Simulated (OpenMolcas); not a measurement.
# Fe²⁺ among point charges: CASSCF and CASPT2 levels and susceptibility

Aim: the splitting of the states of Fe²⁺ in the field of 4 point charges, its lowest levels with spin-orbit coupling and its magnetic susceptibility.

Method: state-averaged CASSCF and CASPT2, spin-orbit coupling by RASSI with atomic mean-field integrals. Code: OpenMolcas 26.06.

**1. The atom as given**

| Item | Value |
| --- | --- |
| Species | Fe²⁺ (iron, Z = 26, 24 electrons) |
| Basis | ANO-RCC-VDZP [5s4p2d1f], 34 functions |
| Scalar Hamiltonian | DKH2, point nucleus |
| Inactive shells | 1s 2s 2p 3s 3p |
| Active space | 6 electrons in 5 orbitals (3d) |
| Some configurations of this space | 3d6 |
| Orbitals | optimised for each spin and parity, averaged over all roots |

Outer shells as boxes (Hund's rule):

3d6
```
3d [↑↓][↑ ][↑ ][↑ ][↑ ]
```

The ion sits among 4 point charges of -2.5 e arranged as a square (D4h), 2.33 Å from the ion.

Each step is its own input file, run in one work folder so that later steps find the files of earlier ones. Labels, J, g values, rates, χT and fits are worked out afterwards by a script from the matrices that RASSI stores. The input lists half of the charges; inversion (Group=XYZ) makes the rest.

**2. Basis and integrals**

a.inp

```
&GATEWAY
Coord
1

Fe 0.0 0.0 0.0
Basis=ANO-RCC-VDZP
Group=XYZ
NoMove
AngMom=0.0 0.0 0.0
AMFI
XField
2 Angstrom 0
2.330000 0.000000 0.000000 -2.500000
0.000000 2.330000 0.000000 -2.500000
&SEWARD
```

On the command line:

```
$ OMP_NUM_THREADS=1 MOLCAS_MEM=1689 MOLCAS_PROJECT=a pymolcas a.inp > a.log
```

Output:

```text
Basis set label: FE.ANO-RCC...5S4P2D1F.

      Electronic valence basis set:
      ------------------
      Associated Effective Charge  26.000000 au
      Associated Actual Charge     26.000000 au
      Nuclear Model: Point charge

      Shell  nPrim  nBasis  Cartesian Spherical Contaminant
         s      21       5        X
         p      15       4        X
         d      10       2                 X
         f       6       1                 X
                  Relativistic Douglas-Kroll-Hess integrals:
                    - DKH order of Hamiltonian: 2
                    - DKH order of Properties : 0
                  Atomic mean-field integrals
```

**3. Reference wave functions, quintets of even parity, 5 roots**

a.inp

```
&RASSCF
FileOrb=start.orb
Symmetry=1
Spin=5
nActEl=6 0 0
Inactive=3 6
Ras2=5 0
CIRoot=5 5 1
SDav=5
CIMx=300
Iter=120 100
PrWF=0.3
OrbListing=Nothing
MaxOrb=0
>>> COPY $Project.JobIph JOB001
```

start.orb holds the contracted functions of the basis, ordered by shell, or the orbitals of the step before.

Output, cut to the lines that bear on the results:

```text
[...]
      Number of active orbitals                  5
[...]
      Spin quantum number                      2.0
[...]
      Active orbitals                            5   0
[...]
      Number of CSFs                             5
      Number of root(s) required                 5
[...]
      Convergence after 11 iterations
[...]
      Natural orbitals and occupation numbers for root  1
      sym 1:   1.000000   1.000000   2.000000   1.000000   1.000000
      Natural orbitals and occupation numbers for root  2
      sym 1:   1.000000   2.000000   1.000000   1.000000   1.000000
      Natural orbitals and occupation numbers for root  3
      sym 1:   1.000000   1.000000   1.000000   2.000000   1.000000
::    RASSCF root number  1 Total energy:  -1275.11550535
::    RASSCF root number  2 Total energy:  -1275.09197543
::    RASSCF root number  3 Total energy:  -1275.09197543
::    RASSCF root number  4 Total energy:  -1275.05350868
::    RASSCF root number  5 Total energy:  -1275.03713348
```

**4. Reference wave functions, triplets of even parity, 45 roots**

a.inp

```
&RASSCF
FileOrb=start.orb
Symmetry=1
Spin=3
nActEl=6 0 0
Inactive=3 6
Ras2=5 0
CIRoot=45 45 1
SDav=45
CIMx=300
Iter=120 100
PrWF=0.3
OrbListing=Nothing
MaxOrb=0
>>> COPY $Project.JobIph JOB002
```

Output, cut to the lines that bear on the results:

```text
[...]
      Number of active orbitals                  5
[...]
      Spin quantum number                      1.0
[...]
      Active orbitals                            5   0
[...]
      Number of CSFs                            45
      Number of root(s) required                45
[...]
      Convergence after  9 iterations
[...]
      Natural orbitals and occupation numbers for root  1
      sym 1:   1.962320   1.732329   1.000795   1.000795   0.303762
      Natural orbitals and occupation numbers for root  2
      sym 1:   1.043113   1.810508   1.089900   1.509292   0.547187
      Natural orbitals and occupation numbers for root  3
      sym 1:   1.043113   1.810508   1.509292   1.089900   0.547187
::    RASSCF root number  1 Total energy:  -1275.00806637
::    RASSCF root number  2 Total energy:  -1275.00602060
::    RASSCF root number  3 Total energy:  -1275.00602060
[...]
::    RASSCF root number 27 Total energy:  -1274.93133051
::    RASSCF root number 28 Total energy:  -1274.93133051
::    RASSCF root number 29 Total energy:  -1274.92947007
::    RASSCF root number 30 Total energy:  -1274.92900062
```

**5. Reference wave functions, singlets of even parity, 50 roots**

a.inp

```
&RASSCF
FileOrb=start.orb
Symmetry=1
Spin=1
nActEl=6 0 0
Inactive=3 6
Ras2=5 0
CIRoot=50 50 1
SDav=50
CIMx=300
Iter=120 100
PrWF=0.3
OrbListing=Nothing
MaxOrb=0
>>> COPY $Project.JobIph JOB003
```

Output, cut to the lines that bear on the results:

```text
[...]
      Number of active orbitals                  5
[...]
      Spin quantum number                      0.0
[...]
      Active orbitals                            5   0
[...]
      Number of CSFs                            50
      Number of root(s) required                50
[...]
      Convergence after  8 iterations
[...]
      Natural orbitals and occupation numbers for root  1
      sym 1:   1.002787   1.988811   1.293605   1.002787   0.712010
      Natural orbitals and occupation numbers for root  2
      sym 1:   1.001983   1.993623   1.232813   1.001983   0.769597
      Natural orbitals and occupation numbers for root  3
      sym 1:   1.214836   1.548322   1.269997   1.535197   0.431649
::    RASSCF root number  1 Total energy:  -1274.96399274
::    RASSCF root number  2 Total energy:  -1274.96375656
::    RASSCF root number  3 Total energy:  -1274.94920202
[...]
::    RASSCF root number 27 Total energy:  -1274.88872030
::    RASSCF root number 28 Total energy:  -1274.87920278
::    RASSCF root number 29 Total energy:  -1274.87920278
::    RASSCF root number 30 Total energy:  -1274.84909191
```

**6. RASSI: spin-orbit coupling between the states**

a.inp

```
&RASSI
NrOfJobIphs=3 5 45 50
1 2 3 4 5
1 2 3 4 5 6 7 8 9 10 11 12 13 14 15 16 17 18 19 20 21 22 23 24 25 26 27
28 29 30 31 32 33 34 35 36 37 38 39 40 41 42 43 44 45
1 2 3 4 5 6 7 8 9 10 11 12 13 14 15 16 17 18 19 20 21 22 23 24 25 26 27
28 29 30 31 32 33 34 35 36 37 38 39 40 41 42 43 44 45 46 47 48 49 50
IphNames
JOB001
JOB002
JOB003
EJob
SpinOrbit
DIPRint=1.0
SOCoupling=1000.0
Subsets=2
Property=9
'ANGMOM' 1 'ANGMOM' 2 'ANGMOM' 3 'MLTPL  1' 1 'MLTPL  1' 2 'MLTPL  1' 3
'AMFI' 1 'AMFI' 2 'AMFI' 3
SOProperty=3
'ANGMOM' 1 'ANGMOM' 2 'ANGMOM' 3
```

Output:

```text
SPIN-FREE ENERGIES:
  (Shifted by EMIN (a.u.) =      -1275.1155053506)

 SF State       Relative EMIN(au)   Rel lowest level(eV)    D:o, cm**(-1)      L_eff

     1             0.0000000000        0.0000000000              0.0000         2.0
     2             0.0235299232        0.6402818279           5164.2212         2.0
     3             0.0235299232        0.6402818279           5164.2212         2.0
     4             0.0619966737        1.6870154337          13606.6971         2.0
     5             0.0783718676        2.1326071594          17200.6367         2.0
     6             0.1074389772        2.9235635060          23580.1299         4.4
     7             0.1094847509        2.9792318458          24029.1254         4.5
     8             0.1094847509        2.9792318458          24029.1254         4.5
     9             0.1123198462        3.0563787180          24651.3568         4.8
    10             0.1170791126        3.1858849530          25695.8951         4.3
    11             0.1204805523        3.2784428425          26442.4248         4.4
    12             0.1204805523        3.2784428425          26442.4248         4.4
    13             0.1233212189        3.3557413193          27065.8791         4.5
    14             0.1269905422        3.4555886943          27871.2024         3.4
    15             0.1288444470        3.5060360142          28278.0875         4.0
    16             0.1288444470        3.5060360142          28278.0875         4.0
    17             0.1297505771        3.5306930680          28476.9601         3.0
    18             0.1304970352        3.5510052281          28640.7887         3.3
    19             0.1329357903        3.6173671370          29176.0336         4.3
    20             0.1329357903        3.6173671370          29176.0336         4.3
    21             0.1413580205        3.8465476959          31024.4994         3.6
    22             0.1423548859        3.8736737844          31243.2861         2.4
    23             0.1423548859        3.8736737844          31243.2861         2.4
    24             0.1447767064        3.9395748765          31774.8143         4.4
    51             0.1515126084        4.1228681077          33253.1739         5.9
    52             0.1517487856        4.1292948172          33305.0088         5.9
    25             0.1540360096        4.1915333524          33806.9964         2.7
    26             0.1540360096        4.1915333524          33806.9964         2.7
    27             0.1634384313        4.4473862816          35870.5895         2.5
    29             0.1650420224        4.4910222172          36222.5370         3.8
    28             0.1650420224        4.4910222172          36222.5370         3.8
    53             0.1663033298        4.5253441414          36499.3620         4.9
    54             0.1663033298        4.5253441414          36499.3620         4.9
    55             0.1669869984        4.5439477105          36649.4099         4.5
    56             0.1722701688        4.6877101006          37808.9318         5.6
    57             0.1722701688        4.6877101006          37808.9318         5.6
    58             0.1723425709        4.6896802627          37824.8222         4.5
    30             0.1733430769        4.7169054180          38044.4079         4.1
    59             0.1787277615        4.8634301521          39226.2096         5.1
    60             0.1787909468        4.8651495112          39240.0771         5.7
Eigenvalues of complex Hamiltonian:
   -----------------------------------
  (Shifted by EMIN (a.u.) =      -1275.1155053506)

 SO State       Relative EMIN(au)   Rel lowest level(eV)    D:o, cm**(-1)     J-value

     1            -0.0002886538        0.0000000000              0.0000         3.2
     2            -0.0002503170        0.0010431964              8.4139         3.0
     3            -0.0002503170        0.0010431964              8.4139         3.0
     4            -0.0001354003        0.0041702406             33.6353         2.4
     5            -0.0001353994        0.0041702646             33.6355         2.4
     6             0.0224357160        0.6183616047           4987.4227         2.2
     7             0.0224357160        0.6183616047           4987.4227         2.2
     8             0.0229398594        0.6320800445           5098.0694         2.7
     9             0.0229466220        0.6322640640           5099.5536         2.6
    10             0.0234496853        0.6459531157           5209.9632         2.8
    11             0.0234496853        0.6459531157           5209.9632         2.8
    12             0.0239036494        0.6583061057           5309.5968         2.7
    13             0.0240130165        0.6612821364           5333.6001         2.5
    14             0.0244633827        0.6735372248           5432.4441         2.1
    15             0.0244633827        0.6735372248           5432.4441         2.1
    16             0.0615935864        1.6839015415          13581.5819         1.5
    17             0.0615937961        1.6839072461          13581.6279         1.5
    18             0.0618490070        1.6908518875          13637.6402         2.1
    19             0.0618490070        1.6908518875          13637.6402         2.1
    20             0.0619346709        1.6931829216          13656.4412         2.3
    21             0.0782890805        2.1382090783          17245.8193         2.3
    22             0.0783389300        2.1395655540          17256.7600         2.2
    23             0.0783389300        2.1395655540          17256.7600         2.2
    24             0.0784857689        2.1435612415          17288.9874         1.5
    25             0.0784860533        2.1435689806          17289.0498         1.5
    26             0.1064869136        2.9055112058          23434.5283         3.7
    27             0.1067752570        2.9133574310          23497.8124         3.5
    28             0.1067752570        2.9133574309          23497.8124         3.5
    29             0.1083772170        2.9569489822          23849.4019         4.0
    30             0.1088964414        2.9710777994          23963.3585         3.7
    31             0.1093644539        2.9838130674          24066.0754         3.6
    32             0.1093644539        2.9838130676          24066.0754         3.6
    33             0.1093766571        2.9841451340          24068.7537         4.0
    34             0.1104692623        3.0138764356          24308.5528         3.1
    35             0.1122662883        3.0627760033          24702.9544         3.0
    36             0.1122662883        3.0627760033          24702.9544         3.0
    37             0.1124220970        3.0670157746          24737.1505         3.0
    38             0.1166750708        3.1827450871          25670.5703         3.9
    39             0.1166750708        3.1827450873          25670.5703         3.9
    40             0.1172815750        3.1992489071          25803.6826         3.9
    41             0.1196801955        3.2645186962          26330.1190         2.5
Weights of the five most important spin-orbit-free states for each spin-orbit state.

 SO State  Total energy (au)           Spin-free states, spin, and weights
 -------------------------------------------------------------------------------------------------------
    1        -0.000289       1 2.0  0.9926    3 2.0  0.0032    2 2.0  0.0032   18 1.0  0.0005    6 1.0  0.0002
    2        -0.000250       1 2.0  0.9937    3 2.0  0.0028    2 2.0  0.0027   18 1.0  0.0004    6 1.0  0.0002
    3        -0.000250       1 2.0  0.9937    2 2.0  0.0028    3 2.0  0.0027   18 1.0  0.0004    6 1.0  0.0002
    4        -0.000135       1 2.0  0.9970    2 2.0  0.0012    3 2.0  0.0012   23 1.0  0.0001   22 1.0  0.0001
    5        -0.000135       1 2.0  0.9970    3 2.0  0.0012    2 2.0  0.0012   23 1.0  0.0001   22 1.0  0.0001
    6         0.022436       3 2.0  0.4993    2 2.0  0.4993   17 1.0  0.0004   14 1.0  0.0004    4 2.0  0.0003
    7         0.022436       2 2.0  0.4993    3 2.0  0.4993   17 1.0  0.0004   14 1.0  0.0004    4 2.0  0.0003
    8         0.022940       3 2.0  0.4978    2 2.0  0.4978    1 2.0  0.0024    4 2.0  0.0010   17 1.0  0.0004
    9         0.022947       3 2.0  0.4980    2 2.0  0.4980    1 2.0  0.0024    5 2.0  0.0005   14 1.0  0.0004
   10         0.023450       3 2.0  0.9940    1 2.0  0.0032    2 2.0  0.0010    4 2.0  0.0005    5 2.0  0.0002
   11         0.023450       2 2.0  0.9940    1 2.0  0.0032    3 2.0  0.0010    4 2.0  0.0005    5 2.0  0.0002
   12         0.023904       2 2.0  0.4994    3 2.0  0.4994    4 2.0  0.0003    5 2.0  0.0001   20 1.0  0.0001
```

These steps: 23 s of run time, 1 thread of Arm Neoverse V1, shared host.

States without spin-orbit coupling:

| state | degeneracy | E (cm-1) | free-ion L (%) |
| --- | --- | --- | --- |
| 5A1 | 1 | 0 | D (100) |
| 5E | 2 | 5164 | D (100) |
| 5B2 | 1 | 13607 | D (100) |
| 5B1 | 1 | 17201 | D (100) |
| 3A2 | 1 | 23580 | H (61) |
| 3E | 2 | 24029 | H (62) |
| 3A1 | 1 | 24651 | H (76) |
| 3B2 | 1 | 25696 | H (51) |
| 3E | 2 | 26442 | H (66) |
| 3B1 | 1 | 27066 | H (67) |
| 3B2 | 1 | 27871 | F (60) |
| 3E | 2 | 28278 | H (40) |
| 3B1 | 1 | 28477 | F (58) |
| 3A2 | 1 | 28641 | F (36) |
| 3E | 2 | 29176 | H (62) |
| 3A1 | 1 | 31024 | G (79) |
| 3E | 2 | 31243 | P (50) |
| 3A2 | 1 | 31775 | H (76) |
| 1B1 | 1 | 33253 | I (95) |
| 1B2 | 1 | 33305 | I (97) |
| 3E | 2 | 33807 | F (57) |
| 3A2 | 1 | 35871 | F (51) |
| 3E | 2 | 36223 | F (37) |
| 1E | 2 | 36499 | G (52) |

With spin-orbit coupling:

```json
{"E (cm-1)": "0.0", "Degeneracy": "1", "Label": "A1", "2S+1": "5", "g": ""}
{"E (cm-1)": "8.4", "Degeneracy": "2", "Label": "E", "2S+1": "5", "g": "0.00 0.00 4.00"}
{"E (cm-1)": "33.6", "Degeneracy": "2", "Label": "", "2S+1": "5", "g": "0.00 0.00 8.00"}
{"E (cm-1)": "4987", "Degeneracy": "2", "Label": "E", "2S+1": "5", "g": "0.00 0.00 10.01"}
{"E (cm-1)": "5098", "Degeneracy": "1", "Label": "B2", "2S+1": "5", "g": ""}
{"E (cm-1)": "5100", "Degeneracy": "1", "Label": "B1", "2S+1": "5", "g": ""}
{"E (cm-1)": "5210", "Degeneracy": "2", "Label": "E", "2S+1": "5", "g": "0.00 0.00 2.01"}
{"E (cm-1)": "5310", "Degeneracy": "1", "Label": "A2", "2S+1": "5", "g": ""}
{"E (cm-1)": "5334", "Degeneracy": "1", "Label": "A1", "2S+1": "5", "g": ""}
{"E (cm-1)": "5432", "Degeneracy": "2", "Label": "E", "2S+1": "5", "g": "0.00 0.00 6.00"}
{"E (cm-1)": "13582", "Degeneracy": "2", "Label": "", "2S+1": "5", "g": "0.00 0.00 9.00"}
{"E (cm-1)": "13638", "Degeneracy": "2", "Label": "E", "2S+1": "5", "g": "0.00 0.00 4.51"}
{"E (cm-1)": "13656", "Degeneracy": "1", "Label": "B2", "2S+1": "5", "g": ""}
{"E (cm-1)": "17246", "Degeneracy": "1", "Label": "B1", "2S+1": "5", "g": ""}
{"E (cm-1)": "17257", "Degeneracy": "2", "Label": "E", "2S+1": "5", "g": "0.00 0.00 3.50"}
{"E (cm-1)": "17289", "Degeneracy": "1", "Label": "A1", "2S+1": "5", "g": ""}
{"E (cm-1)": "17289", "Degeneracy": "1", "Label": "A2", "2S+1": "5", "g": ""}
{"E (cm-1)": "23435", "Degeneracy": "1", "Label": "A1", "2S+1": "3", "g": ""}
{"E (cm-1)": "23498", "Degeneracy": "2", "Label": "E", "2S+1": "3", "g": "0.00 0.00 1.92"}
{"E (cm-1)": "23849", "Degeneracy": "1", "Label": "B1", "2S+1": "3", "g": ""}
{"E (cm-1)": "23963", "Degeneracy": "1", "Label": "B2", "2S+1": "3", "g": ""}
{"E (cm-1)": "24066", "Degeneracy": "2", "Label": "E", "2S+1": "3", "g": "0.00 0.00 1.94"}
{"E (cm-1)": "24069", "Degeneracy": "1", "Label": "A2", "2S+1": "3", "g": ""}
{"E (cm-1)": "24309", "Degeneracy": "1", "Label": "A1", "2S+1": "3", "g": ""}
```

The table of states holds 24 of 76 computed; the rest, higher up, is left out. Principal g values are given for doublets only; a zero marks a field direction without first-order Zeeman splitting.

Powder χT (cm³ K/mol): 1.10 at 2 K, 2.27 at 5 K, 2.84 at 10 K, 3.11 at 20 K, 3.24 at 50 K, 3.26 at 100 K, 3.27 at 150 K, 3.28 at 200 K, 3.29 at 250 K, 3.30 at 300 K.

Orbitals of the lowest block (energies include the constant potential of the surroundings):

| shell | space | energy (hartree) | mean occupation | ⟨r²⟩ (bohr²) |
| --- | --- | --- | --- | --- |
| 1s | inactive | -262.0901 | 2.000 | 0.00455 |
| 2s | inactive | -30.8500 | 2.000 | 0.0831 |
| 2p | inactive | -25.9207 | 6.000 | 0.0677 |
| 3s | inactive | -2.6792 | 2.000 | 0.759 |
| 3p | inactive | -1.1930 | 6.000 | 0.873 |
| 3d | RAS2 |  | 6.000 | 1.56 |

[end of part 1 of 2]
